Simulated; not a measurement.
**MgTiF4: energies, forces and stress near the listed structure**

Aim: see how energy, forces, stress and gap of MgTiF4 answer to further strains and shifts, distortions that keep the symmetry. Nothing is relaxed unless a step says so.

Program: an electronic-structure code. Level of theory: DFT PBE, scalar-relativistic, plane waves, PAW. These are calculated values, not measurements.

### 1 The structure to begin with

The structure is tetragonal, space group P4/mmm (No. 123). The conventional cell has a = 3.603 Å, b = 3.603 Å, c = 5.113 Å, α = 90.00°, β = 90.00°, γ = 90.00°. Mg (site symmetry 4/mmm) is surrounded by 8 F at 2.19 Å. Ti (site symmetry 4/mmm) has 8 F at 2.22 Å as nearest neighbours. Around F (site symmetry 2mm) lie 2 Mg at 2.19 Å and 2 Ti at 2.22 Å.

Coordinates:

```
Mg Ti F
1.0
     3.60304    0.00000    0.00000
     0.00000    3.60304    0.00000
     0.00000    0.00000    5.11337
Mg Ti F
1 1 4
Direct
  0.00000 0.00000 0.50000
  0.50000 0.50000 0.00000
  0.50000 0.00000 0.25521
  0.50000 0.00000 0.74479
  0.00000 0.50000 0.74479
  0.00000 0.50000 0.25521
```

The structure comes from the Materials Project (structure only).

### 2 Probe: one point at the start

The input, input.yaml:

```yaml
crystal:
  lattice:
    - [3.603038, 0.0, 0.0]
    - [0.0, 3.603038, 0.0]
    - [0.0, 0.0, 5.113374]
  atoms:
    - { symbol: Mg, position: [0.0, 0.0, 0.5] }
    - { symbol: Ti, position: [0.5, 0.5, 0.0], spin: 1.0 }
    - { symbol: F, position: [0.5, 0.0, 0.255209] }
    - { symbol: F, position: [0.5, 0.0, 0.744791] }
    - { symbol: F, position: [0.0, 0.5, 0.744791] }
    - { symbol: F, position: [0.0, 0.5, 0.255209] }
basis:
  ecutwfc: 420
kpoints:
  mp_grid: { grid: [6, 6, 4] }
hamiltonian:
  xc: pbe
scf:
  occupations: { method: gaussian, width: 0.1 }
  lower_state_search: "off"
output:
  forces: true
  stress: true
  eigenvalues: true
  populations: true
magnetization:
  spin_polarized: true
```

Started as:

```sh
dft run input.yaml --threads 1 --pin off --max-ram 2560MiB --backend cpu --events-out ev --progress --plain --runs-dir out
```

The log of the run, cut to the lines that bear on the results:

```text
Warning: RAYON_NUM_THREADS=1 ignored (pool sized by the plan → 1); use --threads N
[...]
Pseudopotentials: kind: paw
Pseudopotential: Mg, paw, valence charge 10, recommended cutoff 420 eV (normal), Mg.paw
Pseudopotential: Ti, paw, valence charge 12, recommended cutoff 420 eV (normal), Ti.paw
Pseudopotential: F, paw, valence charge 7, recommended cutoff 420 eV (normal), F.paw
Functional definition: PBE
[...]
Crystal: 6 atoms, lattice volume = 66.381 Å³
Basis set: ecut = 420 eV, 1281 PW (Γ), exchange–correlation on 50×50×72 points (8 copies of the dense FFT grid, shifted against one another)
Bands: 32, of which v1, the nominal top of the filled ones, is band 25 counted from 1 (24 counted from 0)
Symmetry: 16 space group operations
Space group: P4/mmm (ITA 123), of the structure as read, at distance tolerance 4.0e-5 Å
Magnetic group: BNS 123.339 (UNI 999), of the structure as read, at distance tolerance 4.0e-5 Å
k-points: 30 of 144
[...]
Starting moments: Σ|m| = 1 μB on 1 of 6 sites
[...]
SCF iter   1: F=—  HF=-7671.492101 eV  |F-HF|=—  |Δ(HF+E_count)|=         —  Δρ=1.64e-1 (↑1.64e-1 ↓1.06e-1)  dr2=5.62e1  dr2_m=1.05e0  M=1.993 μB ∫|m|=2.178 μB  β_m=1.00  ethr=3.10e-3  ⟨swp⟩=5.4  Hψ=7389  notcnv=0
[...]
spin=Collinear: Resta preconditioning applied to the charge; magnetization (m = ρ↑ − ρ↓) channel mixes plain (no charge-response kernel on spin).
[...]
SCF converged after 14 iterations
Magnetization: 2.0000 μB (26.0000 up, 24.0000 down)
Absolute magnetization: 2.0236 μB (∫|ρ↑−ρ↓|, with the PAW one-centre terms)
Spin contamination: 0.0023 ħ² per cell (⟨S²⟩ above its minimum at these occupations)
Per-site moments (μB) at R_I (Å): [(0.0033233629074716454, 0.9048940830250328), (1.4382265407404258, 0.9176100345227739), (0.009833269036927694, 0.9048940830250328), (0.009833269036927734, 0.9048940830250328), (0.009833269036927859, 0.9048940830250328), (0.009833269036927878, 0.9048940830250328)]
Free energy (F): -7664.015155 eV
[...]
E sigma→0 (E₀):  -7664.014997 eV
Entropy (-TS):   -0.000315 eV (-0.052 meV/atom)
Fermi energy:    10.640716 eV
[...]
--- Forces (eV/Å), atoms counted from 1 ---
  atom   1  Mg     0.00000000     0.00000000     0.00000000
  atom   2  Ti    -0.00000000    -0.00000000    -0.00000000
  atom   3  F     -0.00000000     0.00000000     0.14785368
  atom   4  F      0.00000000     0.00000000    -0.14785368
  atom   5  F      0.00000000     0.00000000    -0.14785368
  atom   6  F     -0.00000000     0.00000000     0.14785368
[...]
--- Stress (GPa, compression-positive) ---
        0.100382       0.000000       0.000000
        0.000000       0.100382       0.000000
        0.000000       0.000000      -0.114702
  P = ⅓ Tr σ = 0.0287 GPa (0.287 kbar)
--- Band table (eV; the first three rows and the last of 60) ---
[...]
--- Löwdin populations: 6 sites ---
  site symbol       q [e]    m [muB]
     0     Mg      8.3614     0.0069
     1     Ti     10.9317     1.9658
     2      F      7.6349     0.0040
     3      F      7.6349     0.0040
     4      F      7.6349     0.0040
     5      F      7.6349     0.0040
  spilling = 0.003347 (of n_electrons = 50.000000)
```

It took 29 s on 1 thread of Intel Xeon at 2.50GHz (Skylake/Cascade Lake), shared host; peak memory 0.41 GiB.

Per atom:

```
atom  moment in the atom's sphere (μB)  Löwdin electrons
 Mg1                              0.00              8.36
 Ti2                              1.44             10.93
  F3                              0.01              7.63
  F4                              0.01              7.63
  F5                              0.01              7.63
  F6                              0.01              7.63
```

The Löwdin counts miss 0.17 of the 50 electrons, which the atomic orbitals do not span, so they are no charges.

From the probe: pressure 0.0 GPa, largest force 0.15 eV/Å, gap on this mesh 0.19 eV. The gap decides the next run's mesh: 10×10×8 points and a smearing of 0.01 eV.

### 3 Reference: the cell as listed

The input, input.yaml:

```yaml
crystal:
  lattice:
    - [3.603038, 0.0, 0.0]
    - [0.0, 3.603038, 0.0]
    - [0.0, 0.0, 5.113374]
  atoms:
    - { symbol: Mg, position: [0.0, 0.0, 0.5] }
    - { symbol: Ti, position: [0.5, 0.5, 0.0], spin: 1.58 }
    - { symbol: F, position: [0.5, 0.0, 0.255209] }
    - { symbol: F, position: [0.5, 0.0, 0.744791] }
    - { symbol: F, position: [0.0, 0.5, 0.744791] }
    - { symbol: F, position: [0.0, 0.5, 0.255209] }
basis:
  ecutwfc: 420
kpoints:
  mp_grid: { grid: [10, 10, 8] }
hamiltonian:
  xc: pbe
scf:
  occupations: { method: gaussian, width: 0.01 }
output:
  forces: true
  stress: true
  eigenvalues: true
  populations: true
  write_density: true
  write_potential: true
  elf: true
  volumetric_format: npy
magnetization:
  spin_polarized: true
```

Started as:

```sh
dft run input.yaml --threads 1 --pin off --max-ram 2560MiB --backend cpu --events-out ev --progress --plain --runs-dir out
```

The log of the run, cut to the lines that bear on the results:

```text
Warning: RAYON_NUM_THREADS=1 ignored (pool sized by the plan → 1); use --threads N
[...]
[... 5 set-up lines as earlier in the session ...]
[...]
Crystal: 6 atoms, lattice volume = 66.381 Å³
Basis set: ecut = 420 eV, 1281 PW (Γ), exchange–correlation on 50×50×72 points (8 copies of the dense FFT grid, shifted against one another)
Bands: 32, of which v1, the nominal top of the filled ones, is band 25 counted from 1 (24 counted from 0)
[... 2 set-up lines as earlier in the session ...]
[...]
E sigma→0 (E₀):  -7664.014988 eV
Fermi energy:    10.619246 eV
[...]
--- Forces (eV/Å), atoms counted from 1 ---
  atom   1  Mg     0.00000000     0.00000000     0.00000000
  atom   2  Ti     0.00000000    -0.00000000    -0.00000000
  atom   3  F     -0.00000000     0.00000000     0.14899737
  atom   4  F      0.00000000     0.00000000    -0.14899737
  atom   5  F      0.00000000     0.00000000    -0.14899737
  atom   6  F     -0.00000000     0.00000000     0.14899737
[...]
--- Stress (GPa, compression-positive) ---
        0.094235       0.000000       0.000000
        0.000000       0.094235       0.000000
        0.000000       0.000000      -0.120853
  P = ⅓ Tr σ = 0.0225 GPa (0.225 kbar)
--- Band table (eV; the first three rows and the last of 210) ---
[...]
--- Löwdin populations: 6 sites ---
  site symbol       q [e]    m [muB]
     0     Mg      8.3611     0.0066
     1     Ti     10.9320     1.9664
     2      F      7.6349     0.0039
     3      F      7.6349     0.0039
     4      F      7.6349     0.0039
     5      F      7.6349     0.0039
  spilling = 0.003347 (of n_electrons = 50.000000)
```

It took 96 s on 1 thread of Intel Xeon at 2.50GHz (Skylake/Cascade Lake), shared host; peak memory 0.59 GiB.

By site:

```
atom  moment in the atom's sphere (μB)  Löwdin electrons
 Mg1                              0.00              8.36
 Ti2                              1.44             10.93
  F3                              0.01              7.63
  F4                              0.01              7.63
  F5                              0.01              7.63
  F6                              0.01              7.63
```

The Löwdin counts miss 0.17 of the 50 electrons, which the atomic orbitals do not span, so they are no charges.

Density in a lattice plane of the grid's cell (edges 3.60 and 5.11 Å, at 0.000 of the third edge), which holds Mg and F.

Ten even steps from ' ' (0.01 e/Å³) to '@' (31.44 e/Å³):
```
                                
                                
                                
              ::::::            
            ..--==--..          
            ..::--::..          
                ..              
....                          ..
**==..                      ..==
@@**::                      ::**
**==..                      ..==
....                          ..
                ..              
            ..::--::..          
            ..--==--..          
              ::::::            
                                
                                
                                
                                
```
Columns run along the first of these edges and rows up along the second, over one cell in 16 and 20 even steps from the bottom left corner. Atoms in the plane (fractional): Mg at (0.00, 0.50), F at (0.50, 0.26), F at (0.50, 0.74).

ELF in the same plane.

Values, 12 rows by 8 columns:
```
0.01 0.02 0.12 0.39 0.54 0.39 0.12 0.02
0.01 0.05 0.44 0.78 0.77 0.78 0.44 0.05
0.01 0.07 0.62 0.79 0.48 0.79 0.62 0.07
0.09 0.03 0.49 0.82 0.75 0.82 0.49 0.03
0.41 0.31 0.07 0.53 0.62 0.53 0.07 0.31
0.17 0.40 0.04 0.04 0.03 0.04 0.04 0.40
0.41 0.31 0.07 0.53 0.62 0.53 0.07 0.31
0.09 0.03 0.49 0.82 0.75 0.82 0.49 0.03
0.01 0.07 0.62 0.79 0.48 0.79 0.62 0.07
0.01 0.05 0.44 0.78 0.77 0.78 0.44 0.05
0.01 0.02 0.12 0.39 0.54 0.39 0.12 0.02
0.01 0.02 0.03 0.03 0.03 0.03 0.03 0.02
```
Columns run along the first of these edges and rows up along the second, over one cell in 8 and 12 even steps from the bottom left corner. Atoms in the plane (fractional): Mg at (0.00, 0.50), F at (0.50, 0.26), F at (0.50, 0.74).

Both are smooth fields of the valence electrons: close to the nuclei they are not physical.

Spin density (up less down) in a lattice plane of the grid's cell (edges 3.60 and 5.11 Å, at 0.000 of the third edge), which holds Mg and F.

Ten even steps from ' ' (0.00 e/Å³) to '@' (0.03 e/Å³):
```
::::::------::::..::::------::::
::::::::::::..      ..::::::::::
............          ..........
..............::  ::............
..........::**@@**@@**::........
..........::++@@@@@@++::........
..........::----------::........
................................
................................
................................
................................
................................
..........::----------::........
..........::++@@@@@@++::........
..........::**@@**@@**::........
..............::  ::............
............          ..........
::::::::::::..      ..::::::::::
::::::------::::..::::------::::
::::----------::::::----------::
```
Columns run along the first of these edges and rows up along the second, over one cell in 16 and 20 even steps from the bottom left corner. Atoms in the plane (fractional): Mg at (0.00, 0.50), F at (0.50, 0.26), F at (0.50, 0.74).

The highest ELF values outside the cores: 0.83 in the shell around F, 0.5 Å from F.

### 4 Changed: xc_grid 3

input.yaml, as its differences from that of step 3:

```diff
@@ -14,2 +14,3 @@
   ecutwfc: 420
+  xc_grid: 3
 kpoints:
@@ -22,9 +23,4 @@
   forces: true
+  eigenvalues: true
   stress: true
-  eigenvalues: true
-  populations: true
-  write_density: true
-  write_potential: true
-  elf: true
-  volumetric_format: npy
 magnetization:
```

Started as:

```sh
dft run input.yaml --threads 1 --pin off --max-ram 2560MiB --backend cpu --events-out ev --progress --plain --runs-dir out
```

The log of the run:

```text
Warning: RAYON_NUM_THREADS=1 ignored (pool sized by the plan → 1); use --threads N
Engine: dft, x86_64-unknown-linux-gnu
[... 5 set-up lines as earlier in the session ...]
  parameter kappa = 0.804
  parameter beta = 0.06672455060314922
  exchange = pbe_x(kappa = kappa, mu = beta*pi^2/3)
  correlation = pbe_c(beta = beta)
Crystal: 6 atoms, lattice volume = 66.381 Å³
Basis set: ecut = 420 eV, 1281 PW (Γ), exchange–correlation on 75×75×108 points (27 copies of the dense FFT grid, shifted against one another)
Bands: 32, of which v1, the nominal top of the filled ones, is band 25 counted from 1 (24 counted from 0)
[... 2 set-up lines as earlier in the session ...]
Magnetic group: BNS 123.339 (UNI 999), of the structure as read, at distance tolerance 4.0e-5 Å
k-points: 105 of 800
Non-local potential: Mg, projectors of the file, l = 0: 3, l = 1: 2, l = 2: 1
Non-local potential: Ti, projectors of the file, l = 0: 3, l = 1: 2, l = 2: 3, l = 3: 1
Non-local potential: F, projectors of the file, l = 0: 2, l = 1: 2, l = 2: 1
PAW form: soft (Blöchl's): semilocal exchange-correlation on the pseudo side does not see the compensation charge
PAW one-centre angular grid: Mg, 110 points (default); XC on 64 Gauss nodes
PAW one-centre angular grid: Ti, 590 points (default); XC on 64 Gauss nodes
PAW one-centre angular grid: F, 110 points (default); XC on 64 Gauss nodes
Initial density: superposition of atomic densities (chi_scale 0.1, normalization cell, long waves kept (reshape's long-wave potential 0.04 eV rms))
Starting moments: Σ|m| = 1.58 μB on 1 of 6 sites
Initial wavefunctions: pseudopotential atomic-orbital guess
Functional: x = pbe(κ = 0.804, μ = 0.2195149727645171), c = pbe(β = 0.06672455060314922)
SCF iter   1: F=—  HF=-7667.909645 eV  |F-HF|=—  |Δ(HF+E_count)|=         —  Δρ=1.16e-1 (↑1.16e-1 ↓6.84e-2)  dr2=2.17e1  dr2_m=7.30e-1  M=2.000 μB ∫|m|=2.251 μB  β_m=0.30  ethr=3.10e-3  ⟨swp⟩=5.7  Hψ=25019  notcnv=0
Mixer restart at iter 1: flushing history
preconditioner: auto → Resta (q_TF=auto, 2.602 Å⁻¹)  ε∞=5.5  [insulator: Δε(μ)=0.684 eV  Ē_g=12.566 eV  σ=0.010 eV  W_gap=1.00  n_scr=20 (ndim 8)  ℏωp=26.6 eV  f_vac=0.005  D(μ)=0.00/eV (n_scr^D=0)  ε∞_Penn≈5.5]
spin=Collinear: Resta preconditioning applied to the charge; magnetization (m = ρ↑ − ρ↓) channel mixes plain (no charge-response kernel on spin).
SCF iter   2: F=—  HF=-7665.169116 eV  |F-HF|=—  |Δ(HF+E_count)|=    2.74e0  Δρ=5.58e-2 (↑5.58e-2 ↓3.00e-2)  dr2=5.13e0  dr2_m=2.38e-1  M=2.000 μB ∫|m|=2.103 μB  β_m=0.41  ethr=3.10e-3  ⟨swp⟩=3.0  Hψ=15317  notcnv=0  defer=444
SCF iter   3: F=—  HF=-7664.162275 eV  |F-HF|=—  |Δ(HF+E_count)|=    1.01e0  Δρ=2.02e-2 (↑2.02e-2 ↓1.38e-2)  dr2=7.89e-1  dr2_m=2.90e-2  M=2.000 μB ∫|m|=2.045 μB  β_m=0.61  ethr=3.10e-3  ⟨swp⟩=3.0  Hψ=14090  notcnv=0  defer=435
SCF iter   4: F=—  HF=-7663.985963 eV  |F-HF|=—  |Δ(HF+E_count)|=   1.76e-1  Δρ=7.30e-3 (↑7.30e-3 ↓4.01e-3)  dr2=5.28e-2  dr2_m=5.09e-3  M=2.000 μB ∫|m|=2.025 μB  β_m=0.76  ethr=1.58e-3  ⟨swp⟩=3.9  Hψ=13937  notcnv=0  defer=428
SCF iter   5: F=—  HF=-7664.011628 eV  |F-HF|=—  |Δ(HF+E_count)|=   2.57e-2  Δρ=1.29e-3 (↑1.29e-3 ↓1.11e-3)  dr2=4.47e-3  dr2_m=2.73e-5  M=2.000 μB ∫|m|=2.024 μB  β_m=0.88  ethr=1.06e-4  ⟨swp⟩=2.5  Hψ=13316  notcnv=0  defer=425
SCF iter   6: F=—  HF=-7664.015462 eV  |F-HF|=—  |Δ(HF+E_count)|=   3.83e-3  Δρ=4.94e-4 (↑4.94e-4 ↓2.72e-4)  dr2=3.78e-4  dr2_m=2.64e-5  M=2.000 μB ∫|m|=2.024 μB  β_m=0.94  ethr=8.93e-6  ⟨swp⟩=3.0  Hψ=12450  notcnv=0  defer=423
SCF iter   7: F=—  HF=-7664.016130 eV  |F-HF|=—  |Δ(HF+E_count)|=   6.68e-4  Δρ=1.32e-4 (↑1.32e-4 ↓1.22e-4)  dr2=3.01e-5  dr2_m=8.80e-7  M=2.000 μB ∫|m|=2.024 μB  β_m=0.97  ethr=7.57e-7  ⟨swp⟩=2.2  Hψ=12015  notcnv=0  defer=423
SCF iter   8: F=—  HF=-7664.015049 eV  |F-HF|=—  |Δ(HF+E_count)|=   1.08e-3  Δρ=4.18e-5 (↑4.18e-5 ↓2.89e-5)  dr2=2.98e-6  dr2_m=8.78e-8  M=2.000 μB ∫|m|=2.024 μB  β_m=0.92  ethr=6.02e-8  ⟨swp⟩=2.4  Hψ=11753  notcnv=0  defer=423
SCF iter   9: F=—  HF=-7664.015052 eV  |F-HF|=—  |Δ(HF+E_count)|=   2.51e-6  Δρ=9.52e-6 (↑9.52e-6 ↓7.70e-6)  dr2=1.24e-7  dr2_m=4.05e-9  M=2.000 μB ∫|m|=2.024 μB  β_m=0.93  ethr=5.96e-9  ⟨swp⟩=2.0  Hψ=11460  notcnv=0  defer=423
SCF iter  10: F=-7664.015052 eV  HF=-7664.015052 eV  |F-HF|=1.81e-8  |Δ(HF+E_count)|=   2.64e-7  Δρ=3.12e-6 (↑3.12e-6 ↓1.85e-6)  dr2=1.35e-8  dr2_m=9.56e-10  M=2.000 μB ∫|m|=2.024 μB  ethr=2.00e-10  ⟨swp⟩=9.0  Hψ=30692  notcnv=0
SCF 1 converged in 10 iterations: F = -7664.015052 eV  dr2 = 1.35e-8
SCF converged after 10 iterations
Magnetization: 2.0000 μB (26.0000 up, 24.0000 down)
Absolute magnetization: 2.0237 μB (∫|ρ↑−ρ↓|, with the PAW one-centre terms)
Spin contamination: 0.0023 ħ² per cell (⟨S²⟩ above its minimum at these occupations)
Per-site moments (μB) at R_I (Å): [(0.003232830476781259, 0.9048940830250328), (1.4388041745897737, 0.9176100345227739), (0.009810565982788493, 0.9048940830250328), (0.009810565982788523, 0.9048940830250328), (0.009810565982788701, 0.9048940830250328), (0.009810565982788727, 0.9048940830250328)]
Free energy (F): -7664.015052 eV
Harris-Foulkes:  -7664.015052 eV  (|F-HF|=1.81e-8)
Internal energy: -7664.015052 eV  (E = F + TS)
E sigma→0 (E₀):  -7664.015052 eV
Fermi energy:    10.619247 eV
--- Per-component energies (eV) ---
  E_band       = -620.442983
  E_kinetic    = 1179.700617
  E_local      = -4458.622109  (includes V_loc(G=0)·N_el)
  E_nonlocal   = 402.713400
  E_hartree    = 1647.376013
  E_xc         = -446.815841
  E_vxc        = -569.904640  (∫ρ·V_xc dr)
  E_paw        = -2146.317290  (= ΣΔE_a)
  E_vpaw       = -469.091847  (= ΣTr[D̂ρ^β])
  E_aug_tail   = 0.008497  (compensation charges beyond the density's cutoff)
  E_ewald      = -3842.058339
  E_smearing   = -0.000000  (= −TS)
  E_closure    = -0.000000  (closes the sum)
  Σ components = -7664.015052   (vs F -7664.015052, Δ=0.00e0)
--- Forces (eV/Å), atoms counted from 1 ---
  atom   1  Mg     0.00000000     0.00000000     0.00000000
  atom   2  Ti    -0.00000000    -0.00000000    -0.00000000
  atom   3  F     -0.00000000     0.00000000     0.14897759
  atom   4  F      0.00000000     0.00000000    -0.14897759
  atom   5  F      0.00000000     0.00000000    -0.14897759
  atom   6  F     -0.00000000     0.00000000     0.14897759
  max |Σ_I F_I| component: 2.78e-17 eV/Å
--- Stress (GPa, compression-positive) ---
        0.093914       0.000000       0.000000
        0.000000       0.093914       0.000000
        0.000000       0.000000      -0.121140
  P = ⅓ Tr σ = 0.0222 GPa (0.222 kbar)
--- Band table (eV; the first three rows and the last of 210) ---
  k-point 0 ↑: bands = ["-67.7004", "-47.4978", "-34.4596", "-34.4522", "-34.4522", "-23.9169", "-23.8224", "-23.8224", "-16.6360", "-15.8993", "-15.6210", "-15.1529", "0.2364", "1.4319", "1.4319", "1.5644", "1.5644", "1.5834", "3.6948", "3.7170", "3.7170", "3.8106", "3.8106", "4.2106", "9.8054", "10.3147", "10.7133", "12.1252", "12.6579", "12.6579", "16.6038", "17.0719"]
  k-point 1 ↑: bands = ["-67.7004", "-47.4978", "-34.4596", "-34.4522", "-34.4522", "-23.9173", "-23.8224", "-23.8224", "-16.6095", "-15.9291", "-15.6043", "-15.1717", "0.3416", "1.3790", "1.3790", "1.6193", "1.6193", "1.6695", "3.5157", "3.7050", "3.7050", "3.8224", "3.8224", "4.0903", "9.8486", "10.3156", "10.8691", "12.1590", "12.6445", "12.6445", "15.7788", "17.1753"]
  k-point 2 ↑: bands = ["-67.7004", "-47.4978", "-34.4596", "-34.4522", "-34.4522", "-23.9184", "-23.8224", "-23.8224", "-16.5335", "-16.0128", "-15.5565", "-15.2248", "0.6474", "1.3043", "1.3043", "1.6985", "1.6985", "1.9176", "3.0424", "3.6810", "3.6810", "3.7633", "3.8463", "3.8463", "9.9358", "10.3177", "11.3147", "12.2380", "12.6125", "12.6125", "14.7272", "17.1822"]
  k-point 104 ↓: bands = ["-67.6975", "-45.8906", "-34.4560", "-34.4560", "-34.4541", "-22.3664", "-22.3664", "-22.2582", "-15.8819", "-15.8819", "-15.5966", "-15.5966", "0.5781", "0.7151", "1.0696", "1.1388", "2.2783", "2.2783", "2.8581", "2.8581", "3.8052", "4.0641", "4.0665", "4.1750", "12.2256", "12.5496", "12.5496", "13.0951", "13.1731", "16.3733", "16.4257", "18.5211"]
```

Wall time 78 s (1 thread of Intel Xeon at 2.50GHz (Skylake/Cascade Lake), shared host); peak memory 0.61 GiB.

```
    run     ending  energy change  pressure (GPa)  gap (eV)  abs. moment (μB)  force (eV/Å)  cycles  time
 step 3  converged              0             0.0      0.19              2.02          0.15      10  96 s
variant  converged   0.0 meV/atom             0.0      0.19              2.02          0.15      10  78 s
```

Changing the numerical grids hardly moves the energy: 0.0 meV/atom.

(Part 1 of 2 ends here.)
